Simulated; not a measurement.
# Al₂H₂Cl₄: one molecule under many settings, part 2 of 2

Gaussian basis; the settings change from run to run. The steps go on from the part before.

## 7. r2SCAN50/def2-TZVPP

Options: density fitting with cc-pVTZ-jkfit, a grid of angular degree 47.

in.yaml

```yaml
crystal:
  periodic: [false, false, false]
  atoms:
    - {symbol: Cl, position_ang: [1.733726, 0.448329, -2.486273]}
    - {symbol: Al, position_ang: [1.520538, 0.308851, -0.413579]}
    - {symbol: Cl, position_ang: [0.358046, -1.593696, 0.077480]}
    - {symbol: Al, position_ang: [-1.437907, -0.304290, 0.646764]}
    - {symbol: Cl, position_ang: [-2.906434, -0.513249, -0.823180]}
    - {symbol: Cl, position_ang: [-0.249099, 1.599758, 0.229991]}
    - {symbol: H, position_ang: [2.703513, 0.485722, 0.591244]}
    - {symbol: H, position_ang: [-1.722383, -0.431434, 2.177542]}
basis:
  gaussian: {orbitals: def2-TZVPP, fitting: {mean_field: cc-pVTZ-jkfit}, final_grid: {core_spheres: 20, valence_spheres: 16, degree: 47}}
hamiltonian: {xc: {name: r2SCAN50}}
```

Run with:

```
> dft run in.yaml --threads 4 --pin off --events-out ev --progress --plain --max-ram 10444MiB
```

What it wrote:

```text
Functional definition: r2SCAN50
  name "r2SCAN50"
  cite "Bursch, Neugebauer, Ehlert & Grimme, J. Chem. Phys. 156, 134105 (2022) doi:10.1063/5.0086040"
  cite "Furness, Kaplan, Ning, Perdew & Sun, J. Phys. Chem. Lett. 11, 8208 (2020) doi:10.1021/acs.jpclett.0c02405"
  cite "Furness, Kaplan, Ning, Perdew & Sun, J. Phys. Chem. Lett. 11, 9248 (2020) doi:10.1021/acs.jpclett.0c03077"
  parent r2scan
  parameter a = 0.5
  parameter k0 = 0.174
  parameter k1 = 0.065
  parameter a1 = 4.9479
  exchange = (1 - a)*r2scan_x(k0 = k0, k1 = k1, a1 = a1) + a*exact_x
  correlation = r2scan_c
786 factors; integrals over basis functions are off by at most 1.4e0 eV
mean field evaluation 1: about -63321.1475 eV, gradient 1.9e1 eV
mean field evaluation 2: about -63321.7356 eV, gradient 1.3e1 eV
mean field evaluation 4: about -63322.0875 eV, gradient 7.2e-1 eV
mean field evaluation 8: about -63322.0783 eV, gradient 1.3e-2 eV
mean field -63322.07833130 eV, -2327.0434574289 hartree, gradient 2.1e-5 eV, S^2 0.000000; 0 other end points of the search recorded, 0 dependent functions left out
reference -63322.07833936 eV, -2327.0434577254 hartree; 48, 48 occupied and 232, 232 virtual orbitals, 786 factors
Total energy: -63322.07833936 eV, -2327.0434577254 hartree
```

Wall time 8 s (4 threads of Arm Neoverse V2, shared host); peak memory 0.67 GiB.

## 8. PBEsol/x2c-TZVPPall

Set apart from the defaults: D3(BJ) dispersion.

in.yaml, as its differences from that of step 7:

```diff
@@ -12,3 +12,4 @@
 basis:
-  gaussian: {orbitals: def2-TZVPP, fitting: {mean_field: cc-pVTZ-jkfit}, final_grid: {core_spheres: 20, valence_spheres: 16, degree: 47}}
-hamiltonian: {xc: {name: r2SCAN50}}
+  gaussian: {orbitals: x2c-TZVPPall}
+hamiltonian: {xc: {name: PBEsol}, dispersion: d3bj}
+output: {forces: true}
```

The command is unchanged.

What it wrote:

```text
Functional definition: PBEsol
  name "PBEsol"
  cite "Perdew et al., Phys. Rev. Lett. 100, 136406 (2008) doi:10.1103/PhysRevLett.100.136406"
  cite "Perdew, Burke & Ernzerhof, Phys. Rev. Lett. 77, 3865 (1996) doi:10.1103/PhysRevLett.77.3865"
  parent pbesol
  exchange = pbesol_x
  correlation = pbesol_c
1840 factors; their error is unknown
mean field evaluation 1: about -63374.2976 eV, gradient 2.7e1 eV
mean field evaluation 2: about -63374.5793 eV, gradient 2.9e1 eV
mean field evaluation 4: about -63376.2847 eV, gradient 1.9e0 eV
mean field evaluation 8: about -63376.2749 eV, gradient 4.3e-2 eV
mean field -63376.27489400 eV, -2329.0351443723 hartree, gradient 3.7e-5 eV, S^2 0.000000; 0 other end points of the search recorded, 0 dependent functions left out
the calculation of the forces begins
reference -63376.27494346 eV, -2329.0351461900 hartree; 48, 48 occupied and 232, 232 virtual orbitals, 1840 factors
Total energy: -63376.44671249 eV, -2329.0414585857 hartree
Relativity: scalar
Atom 0 at     1.733726     0.448329    -2.486273 Å, force     0.010379     0.005641    -0.076293 eV/Å
Atom 1 at     1.520538     0.308851    -0.413579 Å, force    -0.099934    -0.017105    -0.037919 eV/Å
Atom 2 at     0.358046    -1.593696     0.077480 Å, force     0.016055    -0.076584     0.000518 eV/Å
Atom 3 at    -1.437907    -0.304290     0.646764 Å, force     0.053502     0.014908    -0.092964 eV/Å
Atom 4 at    -2.906434    -0.513249    -0.823180 Å, force    -0.055985    -0.008168    -0.052474 eV/Å
Atom 5 at    -0.249099     1.599758     0.229991 Å, force    -0.013038     0.076387     0.007824 eV/Å
Atom 6 at     2.703513     0.485722     0.591244 Å, force     0.114491     0.017002     0.100555 eV/Å
Atom 7 at    -1.722383    -0.431434     2.177542 Å, force    -0.025469    -0.012080     0.150753 eV/Å
Dipole moment:     0.115256     0.006352     0.325252 e Å
```

It took 3.7 s on 4 threads of Arm Neoverse V2, shared host; peak memory 0.53 GiB.

Largest force 0.153 eV/Å, dipole 1.66 D.

## 9. r2SCAN/6-31G*

Options: density fitting with cc-pVTZ-jkfit.

in.yaml, as its differences from that of step 8:

```diff
@@ -12,4 +12,4 @@
 basis:
-  gaussian: {orbitals: x2c-TZVPPall}
-hamiltonian: {xc: {name: PBEsol}, dispersion: d3bj}
+  gaussian: {orbitals: "6-31G*", fitting: {mean_field: cc-pVTZ-jkfit}}
+hamiltonian: {xc: {name: r2SCAN}}
 output: {forces: true}
```

Same command.

What it wrote:

```text
Functional definition: r2SCAN
  name "r2SCAN"
  cite "Furness, Kaplan, Ning, Perdew & Sun, J. Phys. Chem. Lett. 11, 8208 (2020) doi:10.1021/acs.jpclett.0c02405"
  cite "Furness, Kaplan, Ning, Perdew & Sun, J. Phys. Chem. Lett. 11, 9248 (2020) doi:10.1021/acs.jpclett.0c03077"
  parent r2scan
  parameter k0 = 0.174
  parameter k1 = 0.065
  parameter a1 = 4.9479
  exchange = r2scan_x(k0 = k0, k1 = k1, a1 = a1)
  correlation = r2scan_c
786 factors; integrals over basis functions are off by at most 1.6e-1 eV
mean field evaluation 1: about -63316.9122 eV, gradient 2.1e1 eV
mean field evaluation 2: about -63317.0594 eV, gradient 2.0e1 eV
mean field evaluation 4: about -63318.2075 eV, gradient 5.6e-1 eV
mean field evaluation 8: about -63318.2029 eV, gradient 1.4e-2 eV
mean field -63318.20289002 eV, -2326.9010375890 hartree, gradient 2.9e-5 eV, S^2 0.000000; 0 other end points of the search recorded, 0 dependent functions left out
the calculation of the forces begins
reference -63318.20290523 eV, -2326.9010381478 hartree; 48, 48 occupied and 70, 70 virtual orbitals, 786 factors
Total energy: -63318.20290523 eV, -2326.9010381478 hartree
Atom 0 at     1.733726     0.448329    -2.486273 Å, force     0.026508     0.012288    -0.151208 eV/Å
Atom 1 at     1.520538     0.308851    -0.413579 Å, force     0.078611     0.013831     0.025137 eV/Å
Atom 2 at     0.358046    -1.593696     0.077480 Å, force     0.032085    -0.133684     0.012234 eV/Å
Atom 3 at    -1.437907    -0.304290     0.646764 Å, force    -0.045155    -0.011578     0.069443 eV/Å
Atom 4 at    -2.906434    -0.513249    -0.823180 Å, force    -0.115585    -0.017221    -0.100244 eV/Å
Atom 5 at    -0.249099     1.599758     0.229991 Å, force    -0.018821     0.134026     0.025017 eV/Å
Atom 6 at     2.703513     0.485722     0.591244 Å, force     0.046662     0.006496     0.050659 eV/Å
Atom 7 at    -1.722383    -0.431434     2.177542 Å, force    -0.004306    -0.004158     0.068962 eV/Å
Dipole moment:     0.153406     0.008458     0.432911 e Å
```

Wall time 3.1 s (4 threads of Arm Neoverse V2, shared host).

Largest force 0.154 eV/Å, dipole 2.21 D.

## 10. wB97/def2-SVP

This run has coordinates scaled by 1.12.

in.yaml

```yaml
crystal:
  periodic: [false, false, false]
  atoms:
    - {symbol: Cl, position_ang: [1.941773, 0.502129, -2.784626]}
    - {symbol: Al, position_ang: [1.703003, 0.345913, -0.463208]}
    - {symbol: Cl, position_ang: [0.401012, -1.784940, 0.086778]}
    - {symbol: Al, position_ang: [-1.610455, -0.340805, 0.724376]}
    - {symbol: Cl, position_ang: [-3.255207, -0.574839, -0.921961]}
    - {symbol: Cl, position_ang: [-0.278991, 1.791728, 0.257590]}
    - {symbol: H, position_ang: [3.027934, 0.544008, 0.662193]}
    - {symbol: H, position_ang: [-1.929069, -0.483206, 2.438847]}
basis:
  gaussian: {orbitals: def2-SVP}
hamiltonian: {xc: {name: wB97}}
output: {forces: true}
```

Same command.

What it wrote:

```text
Functional definition: wB97
  name "wB97"
  cite "Chai & Head-Gordon, J. Chem. Phys. 128, 084106 (2008) doi:10.1063/1.2834918"
  cite "Becke, J. Chem. Phys. 107, 8554 (1997) doi:10.1063/1.475007"
  parameter omega = 0.4/bohr
  parameter cx1 = 1.13116
  parameter cx2 = -2.74915
  parameter cx3 = 12.0900
  parameter cx4 = -5.71642
  parameter css1 = -2.55352
  parameter css2 = 11.8926
  parameter css3 = -26.9452
  parameter css4 = 17.0927
  parameter cos1 = 3.99051
  parameter cos2 = -17.0066
  parameter cos3 = 1.07292
  parameter cos4 = 8.88211
  # The coefficients of nought are those of the uniform gas.
  exchange = spin_sum(e_x_unif_sr(omega)*poly(b97_u_x, 1, cx1, cx2, cx3, cx4)) + exact_x_lr(omega)
  correlation = spin_sum(e_c_pw_same_spin*poly(b97_u_same, 1, css1, css2, css3, css4))
      + integral(e_c_pw_opposite_spin*poly(b97_u_opposite, 1, cos1, cos2, cos3, cos4))
1282 factors; their error is unknown
421 factors; integrals over basis functions are off by at most 2.3e-5 eV
mean field evaluation 1: about -63300.8358 eV, gradient 2.7e1 eV
mean field evaluation 2: about -63302.6114 eV, gradient 1.8e1 eV
mean field evaluation 4: about -63303.4564 eV, gradient 3.8e-1 eV
mean field evaluation 8: about -63303.3804 eV, gradient 9.1e-2 eV
mean field -63303.38044913 eV, -2326.3563229330 hartree, gradient 7.2e-5 eV, S^2 0.000000; 0 other end points of the search recorded, 0 dependent functions left out
the calculation of the forces begins
reference -63303.38043728 eV, -2326.3563224975 hartree; 48, 48 occupied and 70, 70 virtual orbitals, 1282 factors
Total energy: -63303.38043728 eV, -2326.3563224975 hartree
Atom 0 at     1.941773     0.502129    -2.784626 Å, force    -0.362738    -0.208055     2.914007 eV/Å
Atom 1 at     1.703003     0.345913    -0.463208 Å, force     0.338050     0.105243    -0.858703 eV/Å
Atom 2 at     0.401012    -1.784940     0.086778 Å, force    -0.454614     2.224092     0.017906 eV/Å
Atom 3 at    -1.610455    -0.340805     0.724376 Å, force    -0.801869    -0.130750    -0.450141 eV/Å
Atom 4 at    -3.255207    -0.574839    -0.921961 Å, force     2.113435     0.304946     2.026524 eV/Å
Atom 5 at    -0.278991     1.791728     0.257590 Å, force     0.391976    -2.227718    -0.194766 eV/Å
Atom 6 at     3.027934     0.544008     0.662193 Å, force    -1.655548    -0.250016    -1.353439 eV/Å
Atom 7 at    -1.929069    -0.483206     2.438847 Å, force     0.431307     0.182258    -2.101388 eV/Å
Dipole moment:     0.239927     0.013242     0.677068 e Å
```

Run time: 3.9 s. Hardware: 4 threads of Arm Neoverse V2, shared host; peak memory 0.31 GiB.

Largest force 2.944 eV/Å, dipole 3.45 D.

## 11. The runs in one table

```tsv
level	charge	multiplicity	geometry	functions	energy (eV)	time
revPBE/aug-cc-pVTZ	0	1	shaken	346	-63315.045	8.5 s
wB97M-V/def2-mTZVPP	0	1	relaxed	162	-63323.756	54 s
PBE-QIDH/cc-pVTZ-DK	0	1	relaxed	232	-63469.718	26 s
r2SCANh/def2-mTZVPP	-1	2	relaxed, point charge	162	-63319.417	44 s
B2GP-PLYP/pcseg-2	1	2	relaxed, point charge	232	-63287.339	70 s
r2SCAN50/def2-TZVPP	0	1	relaxed	280	-63322.078	8 s
PBEsol/x2c-TZVPPall	0	1	relaxed	280	-63376.447	3.7 s
r2SCAN/6-31G*	0	1	relaxed	118	-63318.203	3.1 s
wB97/def2-SVP	0	1	scaled	118	-63303.380	3.9 s
```

## 12. Summary of results

The summary covers parts 1 to 2.

```
                                         quantity                    value
                                             runs                        9
                                         quickest     r2SCAN/6-31G*, 3.1 s
                                          slowest  B2GP-PLYP/pcseg-2, 70 s
spread of total energies, same state and geometry                 151.5 eV
                  dipole, same state and geometry           1.66 to 2.21 D
```

**Reading.** Run time spans a factor of 23, from r2SCAN/6-31G* to B2GP-PLYP/pcseg-2. The jobs differ in tasks and options as well as level. Total energies at one charge and spin differ by 152 eV between levels, so only differences within one level mean anything. Some of these runs are scalar-relativistic and others not, which shifts the totals of all-electron atoms past neon by eV; core potentials, where a basis has them, take the core out of the total altogether. At the PBE0-D4/def2-TZVP geometry and in the same state, runs without warnings or point charges leave forces up to 0.15 eV/Å (r2SCAN/6-31G*), against 5.6 eV/Å where the atoms were moved.
